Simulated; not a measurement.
# ZrS₂: a line through an energy map

How does the energy of ZrS2 (P-3m1, No. 164; 12 atoms in the cell) vary with slide along a1, at slide along a2 = 0.875?

Computed with an electronic-structure code (DFT PBE+D3(BJ), scalar-relativistic, plane waves, PAW, unless a step's input says otherwise).

1 further run of the same task is left out (set aside as unsound or not needed).

## 1. The system as given

It takes space group P-3m1 (No. 164, trigonal). Conventional cell: a = 3.635 Å, b = 3.635 Å, c = 5.722 Å, α = 90.00°, β = 90.00°, γ = 120.00°. Around Zr (site symmetry -3m) lie 6 S at 2.56 Å. S (site symmetry 3m) has 3 Zr at 2.56 Å as nearest neighbours.

As a file:

```
CELL_PARAMETERS angstrom
3.63549 0.00000 0.00000
-1.81775 3.14843 0.00000
0.00000 0.00000 5.72206
ATOMIC_POSITIONS crystal
Zr 0.00000 0.00000 0.00000
S 0.33333 0.66667 0.25522
S 0.66667 0.33333 0.74478
```

It is the result of an earlier relaxation at this level (volume 21.83 Å³/atom; gap on the mesh: 0.70 eV).

## 2. What is varied

Gamma surface: rigid slide across a plane, one fault a cell; the plane is (1 0 0) of the conventional cell, and the faces at the cut hold S and S.

First coordinate, slide along a1: 8 values from 0.000 to 0.875, periodic. Second coordinate, slide along a2: 8 values from 0.000 to 0.875, periodic.

Nothing else is relaxed (rigid halves, spacing across the cut fixed). Energies count from the perfect crystal. Points are written as (first, second).

The two vectors of the plane (Å): (1.818, -3.148, 0.000); (0.000, 0.000, -5.722).

## 3. Grid point (0/8, 7/8) of the map's two axes

The input, input.yaml:

```yaml
crystal:
  lattice:
    - [1.8177468622, -3.1484299206, 0.0]
    - [0.0, 0.0, -5.7220639572]
    - [10.9064811732, 6.2968598413, -5.0068059626]
  atoms:
    - { symbol: Zr, position: [0.5, -0.109375, 0.125] }
    - { symbol: Zr, position: [0.0, -0.328125, 0.375] }
    - { symbol: Zr, position: [0.5, -0.546875, 0.625] }
    - { symbol: Zr, position: [0.0, -0.765625, 0.875] }
    - { symbol: S, position: [0.5, -0.0937603117, 0.9583333333] }
    - { symbol: S, position: [0.0, 0.5624896883, 0.2083333333] }
    - { symbol: S, position: [0.5, 0.3437396883, 0.4583333333] }
    - { symbol: S, position: [0.0, 0.1249896883, 0.7083333333] }
    - { symbol: S, position: [1.0, 0.2187603117, 0.0416666667] }
    - { symbol: S, position: [0.5, 1.03117e-05, 0.2916666667] }
    - { symbol: S, position: [0.0, -0.2187396883, 0.5416666667] }
    - { symbol: S, position: [0.5, -0.4374896883, 0.7916666667] }
basis:
  ecutwfc: 420
kpoints:
  mp_grid: { grid: [7, 5, 2] }
hamiltonian:
  xc: pbe
  dispersion: d3bj
scf:
  occupations: { method: gaussian, width: 0.05 }
output:
  forces: true
  stress: true
  eigenvalues: true
```

Run with:

```bash
dft run input.yaml --threads 2 --pin off --max-ram 4096MiB --backend cpu --events-out ev --progress --plain --runs-dir out
```

Output (excerpt; [...] marks lines left out):

```text
Warning: RAYON_NUM_THREADS=2 ignored (pool sized by the plan → 2); use --threads N
[...]
Pseudopotentials: kind: paw
Pseudopotential: Zr, paw, valence charge 12, recommended cutoff 420 eV (normal), Zr.paw
Pseudopotential: S, paw, valence charge 6, recommended cutoff 420 eV (normal), S.paw
Functional definition: PBE
[...]
Crystal: 12 atoms, lattice volume = 261.981 Å³
Basis set: ecut = 420 eV, 5115 PW (Γ), exchange–correlation on 50×80×192 points (8 copies of the dense FFT grid, shifted against one another)
Bands: 60, of which v1, the nominal top of the filled ones, is band 48 counted from 1 (47 counted from 0)
Symmetry: 4 space group operations
Space group: P21/m (ITA 11), of the structure as read, at distance tolerance 6.4e-5 Å
k-points: 24 of 70
[...]
SCF iter   1: F=—  HF=-23973.214789 eV  |F-HF|=—  |Δ(HF+E_count)|=         —  Δρ=2.27e-3  dr2=2.08e-2  ethr=1.77e-3  ⟨swp⟩=6.3  Hψ=5761  notcnv=0  defer=5
[...]
SCF iter   7: F=-23973.208211 eV  HF=-23973.208211 eV  |F-HF|=3.36e-8  |Δ(HF+E_count)|=   3.77e-7  Δρ=2.39e-6  dr2=2.06e-8  ethr=1.04e-10  ⟨swp⟩=8.8  Hψ=5259  notcnv=0
[...]
SCF converged after 7 iterations
Free energy (F): -23973.208211 eV
[...]
E sigma→0 (E₀):  -23973.208211 eV
Fermi energy:    8.142389 eV
[...]
--- Forces (eV/Å), atoms counted from 1 ---
  atom   1  Zr     2.42896711     1.40236482    -0.60850601
  atom   2  Zr     0.13390731     0.07731142    -0.14686376
  atom   3  Zr    -0.13390731    -0.07731142     0.14686376
  atom   4  Zr    -2.42896711    -1.40236482     0.60850601
  atom   5  S     -3.44882855    -1.99118209     2.89513459
  atom   6  S     -0.17257677    -0.09963725    -0.03947870
  atom   7  S      0.00960805     0.00554721    -0.00934983
  atom   8  S     -0.22734781    -0.13125932     0.24788779
[...]
--- Stress (GPa, compression-positive) ---
        7.335496       3.057380      -4.340229
        3.057380       3.805137      -2.505833
       -4.340229      -2.505833       3.547656
  P = ⅓ Tr σ = 4.8961 GPa (48.961 kbar)
--- Band table (eV; the first three rows and the last of 24) ---
[...]
```

It took 11 s on 2 threads of Arm Neoverse V2, shared host; peak memory 0.75 GiB.

That is 70 meV/Å² from the zero.

## 4. Point (1/8, 7/8) of the map's two axes

The input, input.yaml:

```yaml
crystal:
  lattice:
    - [1.8177468622, -3.1484299206, 0.0]
    - [0.0, 0.0, -5.7220639572]
    - [11.133699531, 5.9033061012, -5.0068059626]
  atoms:
    - { symbol: Zr, position: [0.484375, -0.109375, 0.125] }
    - { symbol: Zr, position: [-0.046875, -0.328125, 0.375] }
    - { symbol: Zr, position: [0.421875, -0.546875, 0.625] }
    - { symbol: Zr, position: [-0.109375, -0.765625, 0.875] }
    - { symbol: S, position: [0.3802083333, -0.0937603117, 0.9583333333] }
    - { symbol: S, position: [-0.0260416667, 0.5624896883, 0.2083333333] }
    - { symbol: S, position: [0.4427083333, 0.3437396883, 0.4583333333] }
    - { symbol: S, position: [-0.0885416667, 0.1249896883, 0.7083333333] }
    - { symbol: S, position: [0.9947916667, 0.2187603117, 0.0416666667] }
    - { symbol: S, position: [0.4635416667, 1.03117e-05, 0.2916666667] }
    - { symbol: S, position: [-0.0677083333, -0.2187396883, 0.5416666667] }
    - { symbol: S, position: [0.4010416667, -0.4374896883, 0.7916666667] }
basis:
  ecutwfc: 420
kpoints:
  mp_grid: { grid: [7, 5, 2] }
hamiltonian:
  xc: pbe
  dispersion: d3bj
scf:
  occupations: { method: gaussian, width: 0.05 }
output:
  forces: true
  stress: true
  eigenvalues: true
```

Run with:

```bash
dft run input.yaml --threads 2 --pin off --max-ram 4096MiB --backend cpu --events-out ev --progress --plain --runs-dir out
```

Output (excerpt; [...] marks lines left out):

```text
Warning: RAYON_NUM_THREADS=2 ignored (pool sized by the plan → 2); use --threads N
[...]
Pseudopotentials: kind: paw
Pseudopotential: Zr, paw, valence charge 12, recommended cutoff 420 eV (normal), Zr.paw
Pseudopotential: S, paw, valence charge 6, recommended cutoff 420 eV (normal), S.paw
Functional definition: PBE
[...]
Crystal: 12 atoms, lattice volume = 261.981 Å³
Basis set: ecut = 420 eV, 5123 PW (Γ), exchange–correlation on 50×80×192 points (8 copies of the dense FFT grid, shifted against one another)
Bands: 60, of which v1, the nominal top of the filled ones, is band 48 counted from 1 (47 counted from 0)
Symmetry: 2 space group operations
Space group: P-1 (ITA 2), of the structure as read, at distance tolerance 6.4e-5 Å
k-points: 36 of 70
[...]
SCF iter   1: F=—  HF=-23973.263445 eV  |F-HF|=—  |Δ(HF+E_count)|=         —  Δρ=2.60e-3  dr2=4.25e-2  ethr=1.77e-3  ⟨swp⟩=6.1  Hψ=8569  notcnv=0  defer=17
[...]
SCF iter   7: F=-23973.254549 eV  HF=-23973.254549 eV  |F-HF|=6.20e-8  |Δ(HF+E_count)|=   5.55e-7  Δρ=4.02e-6  dr2=7.39e-8  ethr=1.04e-10  ⟨swp⟩=7.9  Hψ=9534  notcnv=0
[...]
SCF converged after 7 iterations
Free energy (F): -23973.254549 eV
[...]
E sigma→0 (E₀):  -23973.254549 eV
Fermi energy:    8.168704 eV
[...]
--- Forces (eV/Å), atoms counted from 1 ---
  atom   1  Zr     2.35465600     0.44549134    -0.26070089
  atom   2  Zr     0.13155772     0.00917234    -0.08737598
  atom   3  Zr    -0.13155772    -0.00917234     0.08737598
  atom   4  Zr    -2.35465600    -0.44549134     0.26070089
  atom   5  S     -2.40051702    -2.03959847     2.63614342
  atom   6  S     -0.15774395     0.07125411    -0.03885531
  atom   7  S      0.02040844    -0.00293582    -0.00742018
  atom   8  S     -0.06617615    -0.16910090     0.20690771
[...]
--- Stress (GPa, compression-positive) ---
        6.250235       1.884884      -2.707541
        1.884884       3.109484      -2.664756
       -2.707541      -2.664756       3.300968
  P = ⅓ Tr σ = 4.2202 GPa (42.202 kbar)
--- Band table (eV; the first three rows and the last of 36) ---
[...]
```

It took 17 s on 2 threads of Arm Neoverse V2, shared host; peak memory 0.82 GiB.

On the map this point reads 68 meV/Å².

## 5. Grid point (2/8, 7/8) of the map's two axes

The input, input.yaml:

```yaml
crystal:
  lattice:
    - [1.8177468622, -3.1484299206, 0.0]
    - [0.0, 0.0, -5.7220639572]
    - [11.3609178887, 5.5097523612, -5.0068059626]
  atoms:
    - { symbol: Zr, position: [0.46875, -0.109375, 0.125] }
    - { symbol: Zr, position: [-0.09375, -0.328125, 0.375] }
    - { symbol: Zr, position: [0.34375, -0.546875, 0.625] }
    - { symbol: Zr, position: [-0.21875, -0.765625, 0.875] }
    - { symbol: S, position: [0.2604166667, -0.0937603117, 0.9583333333] }
    - { symbol: S, position: [-0.0520833333, 0.5624896883, 0.2083333333] }
    - { symbol: S, position: [0.3854166667, 0.3437396883, 0.4583333333] }
    - { symbol: S, position: [-0.1770833333, 0.1249896883, 0.7083333333] }
    - { symbol: S, position: [0.9895833333, 0.2187603117, 0.0416666667] }
    - { symbol: S, position: [0.4270833333, 1.03117e-05, 0.2916666667] }
    - { symbol: S, position: [-0.1354166667, -0.2187396883, 0.5416666667] }
    - { symbol: S, position: [0.3020833333, -0.4374896883, 0.7916666667] }
basis:
  ecutwfc: 420
kpoints:
  mp_grid: { grid: [7, 5, 2] }
hamiltonian:
  xc: pbe
  dispersion: d3bj
scf:
  occupations: { method: gaussian, width: 0.05 }
output:
  forces: true
  stress: true
  eigenvalues: true
```

Run with:

```bash
dft run input.yaml --threads 2 --pin off --max-ram 4096MiB --backend cpu --events-out ev --progress --plain --runs-dir out
```

Output (excerpt; [...] marks lines left out):

```text
Warning: RAYON_NUM_THREADS=2 ignored (pool sized by the plan → 2); use --threads N
[...]
Pseudopotentials: kind: paw
Pseudopotential: Zr, paw, valence charge 12, recommended cutoff 420 eV (normal), Zr.paw
Pseudopotential: S, paw, valence charge 6, recommended cutoff 420 eV (normal), S.paw
Functional definition: PBE
[...]
Crystal: 12 atoms, lattice volume = 261.981 Å³
Basis set: ecut = 420 eV, 5119 PW (Γ), exchange–correlation on 50×80×192 points (8 copies of the dense FFT grid, shifted against one another)
Bands: 60, of which v1, the nominal top of the filled ones, is band 48 counted from 1 (47 counted from 0)
Symmetry: 2 space group operations
Space group: P-1 (ITA 2), of the structure as read, at distance tolerance 6.4e-5 Å
k-points: 36 of 70
[...]
SCF iter   1: F=—  HF=-23973.059003 eV  |F-HF|=—  |Δ(HF+E_count)|=         —  Δρ=3.89e-3  dr2=1.75e-1  ethr=1.77e-3  ⟨swp⟩=5.9  Hψ=8542  notcnv=0  defer=7
[...]
SCF converged after 8 iterations
Free energy (F): -23973.032466 eV
[...]
E sigma→0 (E₀):  -23973.031989 eV
Entropy (-TS):   -0.000953 eV (-0.079 meV/atom)
Fermi energy:    8.325720 eV
[...]
--- Forces (eV/Å), atoms counted from 1 ---
  atom   1  Zr     1.41478905     0.07661832     0.31774725
  atom   2  Zr     0.07658681    -0.03839819     0.02578156
  atom   3  Zr    -0.07658681     0.03839819    -0.02578156
  atom   4  Zr    -1.41478905    -0.07661832    -0.31774725
  atom   5  S     -0.70325866    -2.04111479     2.41432532
  atom   6  S      0.00696944     0.20227674    -0.00910605
  atom   7  S      0.02968315    -0.00781605    -0.00017770
  atom   8  S      0.16321230    -0.08172052     0.12278611
[...]
--- Stress (GPa, compression-positive) ---
        2.365471       1.242332      -0.165899
        1.242333       2.381194      -2.401643
       -0.165899      -2.401642       3.163057
  P = ⅓ Tr σ = 2.6366 GPa (26.366 kbar)
--- Band table (eV; the first three rows and the last of 36) ---
[...]
```

Run time: 17 s. Hardware: 2 threads of Arm Neoverse V2, shared host; peak memory 0.83 GiB.

That is 79 meV/Å² from the zero.

[end of part 1 of 2]
